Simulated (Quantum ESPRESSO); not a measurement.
**TlSbS2 under changes of volume**

One of the cells (24.759 Å³/atom); the others are scaled copies at fixed shape and fractional positions:

```
CELL_PARAMETERS angstrom
4.12270 0.00000 0.00000
0.00000 4.12270 0.00000
0.00000 0.00000 5.82678
ATOMIC_POSITIONS crystal
Tl 0.00000 0.00000 0.00000
Sb 0.50000 0.50000 0.50000
S 0.50000 0.50000 0.00000
S 0.00000 0.00000 0.50000
```

The cell comes from a database or a generator and needn't be the stable form of this composition.

* Program: Quantum ESPRESSO 7.5
* Functional: PBE
* Potentials or basis: SSSP 1.3 efficiency PBE
* Cutoff: 748 eV
* Density cutoff: 5987 eV
* k mesh: 7 × 7 × 5
* Occupations: fermi-dirac, width 0.05 eV
* Spin: no spin polarisation

| volume (Å³/atom) | energy over the lowest point (meV/atom) | pressure (GPa) |
| --- | --- | --- |
| 23.273 | 17.24 | 3.8 |
| 23.769 | 7.42 | 2.4 |
| 24.264 | 1.83 | 1.1 |
| 24.759 | 0.00 | -0.1 |
| 25.254 | 1.54 | -1.1 |
| 25.749 | ? | ? |
| 26.244 | 13.29 | -2.8 |

Problem. What does the run at 25.749 Å³/atom give?

Solution. Energy over the lowest point 6.07 meV/atom; pressure -2.0 GPa.

Worked out: A Birch-Murnaghan fit of order 3 (a polynomial in V^(-2/3)) to the other rows has its minimum at 24.77 Å³/atom with B0 = V·E''(V) = 54 GPa and B' = 4.6 at fixed shape and positions, which overstates the stiffness. It gives 6.07 meV/atom at 25.749 Å³/atom, against the run's 6.07, and -dE/dV = -1.9 GPa, against -2.0.

Energies are extrapolated to zero smearing.

Cost: 7 timed runs behind this (PBE single point; inputs of 4 atoms) needed 76 to 92 s of wall time each (median 89 s), on one thread of Intel Xeon Platinum 8488C (Sapphire Rapids). Launch command: `OMP_NUM_THREADS=1 pw.x -in pw.in > pw.out`. The hosts were shared with other jobs, which can slow a run.
